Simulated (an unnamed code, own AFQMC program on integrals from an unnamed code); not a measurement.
# GeHO (doublet): quantum Monte Carlo beside coupled cluster at angle O2–Ge1–H3 = 68.7°, cc-pVDZ

Aim: compute GeHO (doublet) with auxiliary-field quantum Monte Carlo on the same integrals as coupled cluster, and set the energies side by side.

Method: cc-pVDZ, frozen cores; program: unnamed code, Gaussian basis, and an in-house AFQMC program on its integrals; all values are calculated.

Plan: PBE (unrestricted); r2SCAN (unrestricted); PBE0 (unrestricted); B3LYP (unrestricted); wB97M-V (unrestricted); B2PLYP (unrestricted); CCSD(T) on UHF; CCSDT(Q) on UHF; Phaseless AFQMC, CISD trial on UHF; Phaseless AFQMC, single-determinant trial on UHF; Free-projection AFQMC, CISD trial on UHF.

11 further runs of the same task are left out: 3 that didn't finish, 8 set aside as unsound or not needed.

## Step 1: The geometry

The geometry derives from a PBE0/def2-TZVP stationary point (not a proven minimum). One angle is set to the value named; bond lengths are kept. No spin-orbit coupling is included. The filled d shell of Ge may be among the frozen orbitals whatever the setting's name suggests; the logs give the count.

3 atoms, charge 0, spin multiplicity 2.

Atoms are counted from 1 here; the program's logs count them from 0.

Bond lengths: Ge1–O2 1.651 Å, Ge1–H3 1.599 Å. Angles: O2–Ge1–H3 68.7°.

## Step 2: PBE (unrestricted)

Input file in.yaml:

```yaml
crystal:
  periodic: [false, false, false]
  atoms:
    - {symbol: Ge, position_ang: [0.000000, -0.151100, 0.261162]}
    - {symbol: O, position_ang: [0.000000, 0.595289, -1.211952]}
    - {symbol: H, position_ang: [0.000000, 1.440224, 0.416356]}
basis:
  gaussian: {orbitals: cc-pVDZ}
magnetization: {spin_polarized: true, initial_magnetization: 1}
hamiltonian: {xc: {name: PBE}}
output: {orbitals: {seedname: orbitals}}
```

Run with:

```console
$ dft run in.yaml --threads 1 --pin off --events-out ev --progress --plain --max-ram 1382MiB
```

Standard output:

```text
Functional definition: PBE
  name "PBE"
  cite "Perdew, Burke & Ernzerhof, Phys. Rev. Lett. 77, 3865 (1996) doi:10.1103/PhysRevLett.77.3865"
  parent pbe
  parameter kappa = 0.804
  parameter beta = 0.06672455060314922
  exchange = pbe_x(kappa = kappa, mu = beta*pi^2/3)
  correlation = pbe_c(beta = beta)
568 factors; their error is unknown
mean field evaluation 1: about -58557.3127 eV, gradient 4.9e1 eV
mean field evaluation 2: about -58390.5480 eV, gradient 1.3e2 eV
mean field evaluation 4: about -58566.3981 eV, gradient 1.6e1 eV
mean field evaluation 8: about -58567.8619 eV, gradient 3.6e-1 eV
mean field evaluation 16: about -58567.8462 eV, gradient 2.4e-5 eV
mean field -58567.84620055 eV, -2152.3286491581 hartree, gradient 5.5e-6 eV, S^2 0.755852; 0 other end points of the search recorded, 0 dependent functions left out
reference -58567.84622519 eV, -2152.3286500639 hartree; 21, 20 occupied and 25, 26 virtual orbitals, 568 factors
Total energy: -58567.84622519 eV, -2152.3286500639 hartree
```

Wall time 0.96 s (1 thread of Arm Neoverse V2, shared host).

From the report: ⟨S²⟩ of the determinant 0.756 (pure doublet: 0.75).

## Step 3: r2SCAN (unrestricted)

in.yaml, as its differences from that of step 2:

```diff
@@ -9,3 +9,2 @@
 magnetization: {spin_polarized: true, initial_magnetization: 1}
-hamiltonian: {xc: {name: PBE}}
-output: {orbitals: {seedname: orbitals}}
+hamiltonian: {xc: {name: r2SCAN}}
```

Launched as before.

Standard output:

```text
Functional definition: r2SCAN
  name "r2SCAN"
  cite "Furness, Kaplan, Ning, Perdew & Sun, J. Phys. Chem. Lett. 11, 8208 (2020) doi:10.1021/acs.jpclett.0c02405"
  cite "Furness, Kaplan, Ning, Perdew & Sun, J. Phys. Chem. Lett. 11, 9248 (2020) doi:10.1021/acs.jpclett.0c03077"
  parent r2scan
  parameter k0 = 0.174
  parameter k1 = 0.065
  parameter a1 = 4.9479
  exchange = r2scan_x(k0 = k0, k1 = k1, a1 = a1)
  correlation = r2scan_c
568 factors; their error is unknown
mean field evaluation 1: about -58567.7909 eV, gradient 4.6e1 eV
mean field evaluation 2: about -58422.3182 eV, gradient 1.3e2 eV
mean field evaluation 4: about -58576.5495 eV, gradient 1.0e1 eV
mean field evaluation 8: about -58577.1304 eV, gradient 1.3e-1 eV
mean field evaluation 16: about -58577.1171 eV, gradient 1.4e-4 eV
mean field -58577.11710003 eV, -2152.6693484299 hartree, gradient 5.9e-5 eV, S^2 0.764344; 0 other end points of the search recorded, 0 dependent functions left out
reference -58577.11710821 eV, -2152.6693487306 hartree; 21, 20 occupied and 25, 26 virtual orbitals, 568 factors
Total energy: -58577.11710821 eV, -2152.6693487306 hartree
```

Run time: 2.7 s. Hardware: 1 thread of Arm Neoverse V2, shared host.

From the report: ⟨S²⟩ of the determinant 0.764 (pure doublet: 0.75).

## Step 4: PBE0 (unrestricted)

in.yaml, as its differences from that of step 3:

```diff
@@ -9,2 +9,3 @@
 magnetization: {spin_polarized: true, initial_magnetization: 1}
-hamiltonian: {xc: {name: r2SCAN}}
+hamiltonian: {xc: {name: PBE0}}
+output: {orbitals: {seedname: orbitals}}
```

The command is unchanged.

Standard output:

```text
Functional definition: PBE0
  name "PBE0"
  cite "Adamo & Barone, J. Chem. Phys. 110, 6158 (1999) doi:10.1063/1.478522"
  cite "Perdew, Burke & Ernzerhof, Phys. Rev. Lett. 77, 3865 (1996) doi:10.1103/PhysRevLett.77.3865"
  parent pbe
  parameter a = 0.25
  parameter kappa = 0.804
  parameter beta = 0.06672455060314922
  exchange = (1 - a)*pbe_x(kappa = kappa, mu = beta*pi^2/3) + a*exact_x
  correlation = pbe_c(beta = beta)
502 factors; integrals over basis functions are off by at most 1.0e-3 eV
mean field evaluation 1: about -58560.4460 eV, gradient 4.3e1 eV
mean field evaluation 2: about -58447.3185 eV, gradient 1.3e2 eV
mean field evaluation 4: about -58568.8267 eV, gradient 3.9e0 eV
mean field evaluation 8: about -58568.9870 eV, gradient 2.8e-1 eV
mean field evaluation 16: about -58568.9877 eV, gradient 3.2e-4 eV
mean field -58568.98773034 eV, -2152.3705996044 hartree, gradient 2.3e-5 eV, S^2 0.761434; 0 other end points of the search recorded, 0 dependent functions left out
reference -58568.98774896 eV, -2152.3706002884 hartree; 21, 20 occupied and 25, 26 virtual orbitals, 502 factors
Total energy: -58568.98774896 eV, -2152.3706002884 hartree
```

It took 1.5 s on 1 thread of Arm Neoverse V2, shared host.

From the report: ⟨S²⟩ of the determinant 0.761 (pure doublet: 0.75).

## Step 5: B3LYP (unrestricted)

in.yaml, as its differences from that of step 4:

```diff
@@ -9,3 +9,2 @@
 magnetization: {spin_polarized: true, initial_magnetization: 1}
-hamiltonian: {xc: {name: PBE0}}
-output: {orbitals: {seedname: orbitals}}
+hamiltonian: {xc: {name: B3LYP}}
```

The command is unchanged.

Standard output (excerpt; [...] marks lines left out):

```text
Functional definition: B3LYP
  name "B3LYP"
  cite "Stephens, Devlin, Chabalowski & Frisch, J. Phys. Chem. 98, 11623 (1994) doi:10.1021/j100096a001"
  cite "Becke, Phys. Rev. A 38, 3098 (1988) doi:10.1103/PhysRevA.38.3098"
  cite "Lee, Yang & Parr, Phys. Rev. B 37, 785 (1988) doi:10.1103/PhysRevB.37.785"
  cite "Vosko, Wilk & Nusair, Can. J. Phys. 58, 1200 (1980) doi:10.1139/p80-159"
[...]
502 factors; integrals over basis functions are off by at most 1.0e-3 eV
[...]
mean field -58579.67816913 eV, -2152.7634659834 hartree, gradient 5.0e-5 eV, S^2 0.760258; 0 other end points of the search recorded, 0 dependent functions left out
reference -58579.67833770 eV, -2152.7634721783 hartree; 21, 20 occupied and 25, 26 virtual orbitals, 502 factors
Total energy: -58579.67833770 eV, -2152.7634721783 hartree
```

Wall time 1.5 s (1 thread of Arm Neoverse V2, shared host).

From the report: ⟨S²⟩ of the determinant 0.760 (pure doublet: 0.75).

## Step 6: wB97M-V (unrestricted)

in.yaml, as its differences from that of step 5:

```diff
@@ -9,2 +9,3 @@
 magnetization: {spin_polarized: true, initial_magnetization: 1}
-hamiltonian: {xc: {name: B3LYP}}
+hamiltonian: {xc: {name: wB97M-V}}
+output: {orbitals: {seedname: orbitals}}
```

Launched as before.

Standard output (excerpt; [...] marks lines left out):

```text
Functional definition: wB97M-V
  name "wB97M-V"
  cite "Mardirossian & Head-Gordon, J. Chem. Phys. 144, 214110 (2016) doi:10.1063/1.4952647"
  cite "Becke, J. Chem. Phys. 107, 8554 (1997) doi:10.1063/1.475007"
  cite "Vydrov & Van Voorhis, J. Chem. Phys. 133, 244103 (2010) doi:10.1063/1.3521275"
  # Of w^i u^j: cxij and so on, Table III.
[...]
  gx(w, u) = 1 - cx + cx01*u + cx10*w
  gss(w, u) = css00 + css04*u^4 + css10*w + css20*w^2 + css43*w^4*u^3
  gos(w, u) = cos00 + cos10*w + (cos20 + cos21*u)*w^2 + (cos60 + cos61*u)*w^6
[...]
      + integral(e_c_pw_mod_opposite_spin*gos(b97_w_opposite, b97_u_opposite)) + vv10(b, c)
502 factors; integrals over basis functions are off by at most 1.0e-3 eV
127 factors; integrals over basis functions are off by at most 4.7e-6 eV
[...]
mean field -58574.57930588 eV, -2152.5760862154 hartree, gradient 4.0e-5 eV, S^2 0.760720; 0 other end points of the search recorded, 0 dependent functions left out
reference -58574.57933453 eV, -2152.5760872680 hartree; 21, 20 occupied and 25, 26 virtual orbitals, 502 factors
Total energy: -58574.57933453 eV, -2152.5760872680 hartree
```

It took 7 s on 1 thread of Arm Neoverse V2, shared host.

From the report: ⟨S²⟩ of the determinant 0.761 (pure doublet: 0.75).

## Step 7: B2PLYP (unrestricted)

in.yaml, as its differences from that of step 6:

```diff
@@ -9,3 +9,3 @@
 magnetization: {spin_polarized: true, initial_magnetization: 1}
-hamiltonian: {xc: {name: wB97M-V}}
-output: {orbitals: {seedname: orbitals}}
+hamiltonian: {xc: {name: B2PLYP}}
+correlation: {electrons: outside_noble_gas}
```

Launched as before.

Standard output (excerpt; [...] marks lines left out):

```text
Functional definition: B2PLYP
  name "B2PLYP"
  cite "Grimme, J. Chem. Phys. 124, 034108 (2006) doi:10.1063/1.2148954"
  cite "Becke, Phys. Rev. A 38, 3098 (1988) doi:10.1103/PhysRevA.38.3098"
  cite "Lee, Yang & Parr, Phys. Rev. B 37, 785 (1988) doi:10.1103/PhysRevB.37.785"
[...]
502 factors; integrals over basis functions are off by at most 1.0e-3 eV
[...]
mean field -58562.90005722 eV, -2152.1468817436 hartree, gradient 5.1e-6 eV, S^2 0.768828; 2 other end points of the search recorded, 0 dependent functions left out
15 core orbitals not correlated: weight in the atoms' cores, before any rotation towards them, 0.975 or more for the frozen orbitals, at most 0.025 for the correlated occupied ones
reference -58562.90016441 eV, -2152.1468856824 hartree; 6, 5 occupied and 25, 26 virtual orbitals, 502 factors
second order -8.71519114 eV of doubles, -0.00000000 eV of singles
Total energy: -58565.25326601 eV, -2152.2333605716 hartree
```

Run time: 2.8 s. Hardware: 1 thread of Arm Neoverse V2, shared host.

From the report: ⟨S²⟩ of the determinant 0.769 (pure doublet: 0.75).

## Step 8: CCSD(T) on UHF

in.yaml, as its differences from that of step 7:

```diff
@@ -9,3 +9,2 @@
 magnetization: {spin_polarized: true, initial_magnetization: 1}
-hamiltonian: {xc: {name: B2PLYP}}
-correlation: {electrons: outside_noble_gas}
+correlation: {method: ccsd_t, electrons: outside_noble_gas, hamiltonian_folder: ham}
```

Same command.

Standard output (excerpt; [...] marks lines left out):

```text
Functional definition: HF
  name "HF"
  cite "Fock, Z. Phys. 61, 126 (1930) doi:10.1007/BF01340294"
  parent pbe
[...]
502 factors; integrals over basis functions are off by at most 1.0e-3 eV
[...]
mean field -58523.62791479 eV, -2150.7036571287 hartree, gradient 8.3e-6 eV, S^2 0.776384; 8 other end points of the search recorded, 0 dependent functions left out
determinant -58523.62791479 eV, -2150.7036571287 hartree, with singles and doubles -58530.91886782 eV, -2150.9715947106 hartree
determinant -58521.58711360 eV, -2150.6286590685 hartree, with singles and doubles -58528.19865263 eV, -2150.8716286462 hartree
determinant -58521.28766596 eV, -2150.6176545705 hartree, with singles and doubles -58528.02021315 eV, -2150.8650711162 hartree
determinant -58520.87189966 eV, -2150.6023754409 hartree, with singles and doubles -58527.79093088 eV, -2150.8566451482 hartree
determinant -58520.13349994 eV, -2150.5752397515 hartree, with singles and doubles -58526.38113362 eV, -2150.8048360547 hartree
15 core orbitals not correlated: weight in the atoms' cores, before any rotation towards them, 0.976 or more for the frozen orbitals, at most 0.024 for the correlated occupied ones
reference -58523.62791479 eV, -2150.7036571287 hartree; 6, 5 occupied and 25, 26 virtual orbitals, 502 factors
second order -6.39412746 eV of doubles, -0.00000000 eV of singles
cycle   1  -7.29174133 eV  change   -7.9e-4 eV  update   4.8e-3
[...]
cycle  12  -7.30367402 eV  change    6.2e-6 eV  update   2.4e-6
perturbative correction -0.24900387 eV, -0.0091507234 hartree
Total energy: -58531.18059267 eV, -2150.9812129216 hartree
```

Run time: 3.8 s. Hardware: 1 thread of Arm Neoverse V2, shared host.

From the report: ⟨S²⟩ of the determinant 0.776 (pure doublet: 0.75); correlation -7.5527 eV; T1 0.057; largest double amplitude 0.07.

This run also writes the integrals to the folder ham.

[end of part 1 of 2]
